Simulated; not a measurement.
# BGeH (singlet): from Hartree-Fock to the top rungs at distance B2–H3 = 1.188 Å, cc-pVDZ

Aim: climb from Hartree-Fock through coupled cluster and multireference methods for BGeH (singlet) at one geometry and basis, and see what each rung misses.

Method: cc-pVDZ, core rule «outside noble gas», up to 15 orbitals frozen; program: unnamed code, Gaussian basis.

The runs, in order: UHF; CCSD(T) on RHF; CCSD(T) on UHF; BCCD(T) on RHF; CISD; CCSDT(Q) on RHF; CCSDT(Q) on UHF; CASSCF and MRCISD+Q, 2 electrons in 2 orbitals; CASSCF and NEVPT2, 2 electrons in 2 orbitals; CASSCF and MRCISD+Q, 8 electrons in 9 orbitals; CASSCF and NEVPT2, 8 electrons in 9 orbitals.

16 further runs of the same task are left out: 12 that didn't finish, 4 set aside as unsound or not needed.

## 1. The system

The geometry derives from a PBE0/def2-TZVP stationary point (not a proven minimum). One bond is set to the value named and the two fragments are kept rigid. No spin-orbit coupling is included. The filled d shell of Ge may be among the frozen orbitals whatever the setting's name suggests; the logs give the count.

3 atoms, charge 0, spin multiplicity 1.

Atoms are counted from 1 here; the program's logs count them from 0.

Bond lengths: Ge1–B2 1.963 Å, B2–H3 1.188 Å. Angles: Ge1–B2–H3 180.0°.

In the tables R marks a restricted determinant and U an unrestricted one; 'valence' is the active space of 8 electrons in 9 orbitals; 'pair' is the active space of 2 electrons in 2 orbitals; energies count from the table's Hartree-Fock row.

## 2. UHF

in.yaml reads:

```yaml
crystal:
  periodic: [false, false, false]
  atoms:
    - {symbol: Ge, position_ang: [0.000000, 0.000000, 1.704490]}
    - {symbol: B, position_ang: [0.000000, 0.000000, -0.258320]}
    - {symbol: H, position_ang: [0.000000, 0.000000, -1.446169]}
basis:
  gaussian: {orbitals: cc-pVDZ}
magnetization: {spin_polarized: true, initial_magnetization: 0}
hamiltonian: {xc: hf}
output: {orbitals: {seedname: orbitals}}
```

The run is started by

```bash
$ dft run in.yaml --threads 1 --pin off --events-out ev --progress --plain --max-ram 2393MiB
```

The log of the run:

```text
Functional definition: HF
  name "HF"
  cite "Fock, Z. Phys. 61, 126 (1930) doi:10.1007/BF01340294"
  parent pbe
  exchange = exact_x
  correlation = 0
506 factors; integrals over basis functions are off by at most 9.9e-4 eV
mean field evaluation 1: about -57156.2360 eV, gradient 6.4e0 eV
mean field evaluation 2: about -57156.2484 eV, gradient 6.4e0 eV
mean field evaluation 4: about -57156.7955 eV, gradient 5.9e-1 eV
mean field evaluation 8: about -57156.8000 eV, gradient 1.6e-3 eV
mean field evaluation 16: about -57156.8643 eV, gradient 5.1e-1 eV
mean field evaluation 32: about -57156.9006 eV, gradient 1.7e-1 eV
mean field evaluation 64: about -57157.6537 eV, gradient 6.7e-1 eV
mean field evaluation 96: about -57150.0101 eV, gradient 9.0e0 eV
mean field evaluation 128: about -57156.8000 eV, gradient 9.5e-6 eV
mean field -57157.66740098 eV, -2100.5055341274 hartree, gradient 1.3e-5 eV, S^2 1.010695; 6 other end points of the search recorded, 0 dependent functions left out
reference -57157.66740098 eV, -2100.5055341274 hartree; 19, 19 occupied and 27, 27 virtual orbitals, 506 factors
Total energy: -57157.66740098 eV, -2100.5055341274 hartree
```

Wall time 1.1 s (1 thread of Intel Xeon 6975P-C, shared host).

From the report: ⟨S²⟩ of the determinant 1.011 (pure singlet: 0.00). The determinant is far from a pure spin state, so its energy mixes those of several spin states (harmless only where they are near-degenerate, as at dissociation).

The unrestricted solution breaks the spin symmetry, so the restricted determinant is unstable here.

## 3. CCSD(T) on RHF

in.yaml: that of step 2 with these lines changed.

```diff
@@ -8,4 +8,4 @@
   gaussian: {orbitals: cc-pVDZ}
-magnetization: {spin_polarized: true, initial_magnetization: 0}
-hamiltonian: {xc: hf}
-output: {orbitals: {seedname: orbitals}}
+magnetization: {spin_polarized: false}
+correlation: {method: ccsd_t, electrons: outside_noble_gas}
+output: {forces: true}
```

The command is unchanged.

The log of the run, cut to the lines that bear on the results:

```text
Functional definition: HF
  name "HF"
  cite "Fock, Z. Phys. 61, 126 (1930) doi:10.1007/BF01340294"
  parent pbe
[...]
506 factors; integrals over basis functions are off by at most 9.9e-4 eV
[...]
mean field -57156.80002511 eV, -2100.4736586523 hartree, gradient 7.4e-6 eV, S^2 0.000000; 3 other end points of the search recorded, 0 dependent functions left out; unrestricted orbitals would lower it
[...]
15 core orbitals not correlated: weight in the atoms' cores, before any rotation towards them, 1.000 or more for the frozen orbitals, at most 0.000 for the correlated occupied ones
reference -57156.80002511 eV, -2100.4736586523 hartree; 4, 4 occupied and 27, 27 virtual orbitals, 506 factors
second order -3.74199996 eV of doubles, -0.00000000 eV of singles
cycle   1  -4.35129516 eV  change   -6.1e-1 eV  update   8.1e-2
[...]
cycle  14  -4.68898234 eV  change    2.4e-6 eV  update   1.4e-6
perturbative correction -0.19458670 eV, -0.0071509292 hartree
[...]
Total energy: -57161.68359415 eV, -2100.6531265042 hartree
Atom 0 at     0.000000     0.000000     1.704490 Å, force     0.000000    -0.000000     0.694527 eV/Å
Atom 1 at     0.000000     0.000000    -0.258320 Å, force     0.000000     0.000000    -0.317191 eV/Å
Atom 2 at     0.000000     0.000000    -1.446169 Å, force    -0.000000    -0.000000    -0.377336 eV/Å
Dipole moment:    -0.000000     0.000000    -0.091918 e Å
```

It took 1 s on 1 thread of Intel Xeon 6975P-C, shared host.

From the report: correlation -4.8836 eV; T1 0.018; largest double amplitude 0.17.

## 4. CCSD(T) on UHF

in.yaml: that of step 3 with these lines changed.

```diff
@@ -8,3 +8,3 @@
   gaussian: {orbitals: cc-pVDZ}
-magnetization: {spin_polarized: false}
+magnetization: {spin_polarized: true, initial_magnetization: 0}
 correlation: {method: ccsd_t, electrons: outside_noble_gas}
```

Launched as before.

The log of the run, cut to the lines that bear on the results:

```text
Functional definition: HF
  name "HF"
  cite "Fock, Z. Phys. 61, 126 (1930) doi:10.1007/BF01340294"
  parent pbe
[...]
506 factors; integrals over basis functions are off by at most 9.9e-4 eV
[...]
mean field -57157.66740098 eV, -2100.5055341274 hartree, gradient 2.1e-6 eV, S^2 1.010695; 21 other end points of the search recorded, 0 dependent functions left out
determinant -57157.66740098 eV, -2100.5055341274 hartree, with singles and doubles -57161.94494495 eV, -2100.6627309690 hartree
determinant -57156.90100653 eV, -2100.4773696509 hartree, with singles and doubles -57161.45944273 eV, -2100.6448890916 hartree
determinant -57156.80002511 eV, -2100.4736586523 hartree, with singles and doubles -57161.48626178 eV, -2100.6458746734 hartree
determinant -57155.57146478 eV, -2100.4285098929 hartree, with singles and doubles -57160.00741961 eV, -2100.5915282262 hartree
[...]
reference -57157.66740098 eV, -2100.5055341274 hartree; 4, 4 occupied and 27, 27 virtual orbitals, 506 factors
second order -3.41977971 eV of doubles, -0.00000000 eV of singles
cycle   1  -4.28379421 eV  change   -1.9e-6 eV  update   1.3e-6
[...]
cycle   4  -4.28379477 eV  change    9.8e-8 eV  update   6.8e-8
perturbative correction -0.19396134 eV, -0.0071279479 hartree
WARN: the results are in doubt because among natural orbitals full CI differs from the method by +0.524 eV
[...]
Total energy: -57162.14515709 eV, -2100.6700886294 hartree
Atom 0 at     0.000000     0.000000     1.704490 Å, force     0.000000     0.000000     0.291268 eV/Å
Atom 1 at     0.000000     0.000000    -0.258320 Å, force     0.000000    -0.000000     0.110698 eV/Å
Atom 2 at     0.000000     0.000000    -1.446169 Å, force    -0.000000    -0.000000    -0.401966 eV/Å
Dipole moment:    -0.000000     0.000000    -0.093319 e Å
In doubt: among natural orbitals full CI differs from the method by +0.524 eV
```

Run time: 7 s. Hardware: 1 thread of Intel Xeon 6975P-C, shared host.

From the report: ⟨S²⟩ of the determinant 1.011 (pure singlet: 0.00); correlation -4.4778 eV; T1 0.016; largest double amplitude 0.14. The determinant is far from a pure spin state, so its energy mixes those of several spin states (harmless only where they are near-degenerate, as at dissociation). Mind the lines of doubt at the end of the log.

## 5. BCCD(T) on RHF

in.yaml: that of step 4 with these lines changed.

```diff
@@ -8,4 +8,3 @@
   gaussian: {orbitals: cc-pVDZ}
-magnetization: {spin_polarized: true, initial_magnetization: 0}
-correlation: {method: ccsd_t, electrons: outside_noble_gas}
-output: {forces: true}
+magnetization: {spin_polarized: false}
+correlation: {method: bccd_t, electrons: outside_noble_gas}
```

The command is unchanged.

The log of the run, cut to the lines that bear on the results:

```text
Functional definition: HF
  name "HF"
  cite "Fock, Z. Phys. 61, 126 (1930) doi:10.1007/BF01340294"
  parent pbe
[...]
506 factors; integrals over basis functions are off by at most 9.9e-4 eV
[...]
mean field -57156.80002511 eV, -2100.4736586523 hartree, gradient 7.4e-6 eV, S^2 0.000000; 3 other end points of the search recorded, 0 dependent functions left out; unrestricted orbitals would lower it
[...]
15 core orbitals not correlated: weight in the atoms' cores, before any rotation towards them, 1.000 or more for the frozen orbitals, at most 0.000 for the correlated occupied ones
reference -57156.80002511 eV, -2100.4736586523 hartree; 4, 4 occupied and 27, 27 virtual orbitals, 506 factors
second order -3.74199996 eV of doubles, -0.00000000 eV of singles
cycle   1  -4.36451075 eV  change   -6.2e-1 eV  update   8.1e-2
[...]
cycle  14  -4.68040775 eV  change    3.6e-6 eV  update   1.7e-6
perturbative correction -0.20226804 eV, -0.0074332133 hartree
Total energy: -57161.68270090 eV, -2100.6530936781 hartree
```

Wall time 0.81 s (1 thread of Intel Xeon 6975P-C, shared host).

From the report: correlation -4.8827 eV; largest double amplitude 0.17.

## 6. CISD

in.yaml: that of step 5 with these lines changed.

```diff
@@ -8,3 +8,2 @@
   gaussian: {orbitals: cc-pVDZ}
-magnetization: {spin_polarized: false}
-correlation: {method: bccd_t, electrons: outside_noble_gas}
+correlation: {active_space: {ras: {orbitals: [4, 0, 27], electrons: 8, max_holes: 2, max_particles: 2}, fixed_orbitals: true}}
```

Launched as before.

The log of the run:

```text
Functional definition: HF
  name "HF"
  cite "Fock, Z. Phys. 61, 126 (1930) doi:10.1007/BF01340294"
  parent pbe
  exchange = exact_x
  correlation = 0
506 factors; integrals over basis functions are off by at most 9.9e-4 eV
mean field evaluation 1: about -57156.2360 eV, gradient 9.0e0 eV
mean field evaluation 2: about -57156.2484 eV, gradient 9.1e0 eV
mean field evaluation 4: about -57156.7955 eV, gradient 8.3e-1 eV
mean field evaluation 8: about -57156.8000 eV, gradient 1.3e-3 eV
mean field evaluation 16: about -57156.8000 eV, gradient 3.1e-3 eV
mean field -57156.80002511 eV, -2100.4736586523 hartree, gradient 7.4e-6 eV, S^2 0.000000; 3 other end points of the search recorded, 0 dependent functions left out
reference -57156.80002511 eV, -2100.4736586523 hartree; 19, 19 occupied and 27, 27 virtual orbitals, 506 factors
state -57161.12773101 eV, -2100.6326989108 hartree
Total energy: -57161.12773101 eV, -2100.6326989108 hartree
```

It took 0.69 s on 1 thread of Intel Xeon 6975P-C, shared host.

From the report: 4,581 determinants.

## 7. CCSDT(Q) on RHF

in.yaml: that of step 6 with these lines changed.

```diff
@@ -8,2 +8,3 @@
   gaussian: {orbitals: cc-pVDZ}
-correlation: {active_space: {ras: {orbitals: [4, 0, 27], electrons: 8, max_holes: 2, max_particles: 2}, fixed_orbitals: true}}
+magnetization: {spin_polarized: false}
+correlation: {method: ccsdt_q, electrons: outside_noble_gas}
```

The command is unchanged.

The log of the run, cut to the lines that bear on the results:

```text
Functional definition: HF
  name "HF"
  cite "Fock, Z. Phys. 61, 126 (1930) doi:10.1007/BF01340294"
  parent pbe
[...]
852 factors; integrals over basis functions are off by at most 1.4e-7 eV
[...]
mean field -57156.80005678 eV, -2100.4736598159 hartree, gradient 7.6e-6 eV, S^2 0.000000; 3 other end points of the search recorded, 0 dependent functions left out; unrestricted orbitals would lower it
15 core orbitals not correlated: weight in the atoms' cores, before any rotation towards them, 1.000 or more for the frozen orbitals, at most 0.000 for the correlated occupied ones
reference -57156.80005678 eV, -2100.4736598159 hartree; 4, 4 occupied and 27, 27 virtual orbitals, 852 factors
second order -3.74201857 eV of doubles, -0.00000000 eV of singles
cycle   1  -4.35129756 eV  change   -6.1e-1 eV  update   9.1e-2
[...]
cycle  22  -4.98239683 eV  change   -5.6e-7 eV  update   8.3e-7
perturbative correction -0.06446272 eV, -0.0023689613 hartree
WARN: these amplitudes may be one of several solutions (largest doubles amplitude 0.65, level shift 0.00 eV)
Total energy: -57161.84691633 eV, -2100.6591284837 hartree
```

Wall time 2 s (1 thread of Intel Xeon 6975P-C, shared host).

From the report: correlation -5.0469 eV; T1 0.017; largest double amplitude 0.65. The report flags that the cluster equations may have other roots.

(Continued in part 2 of 2.)
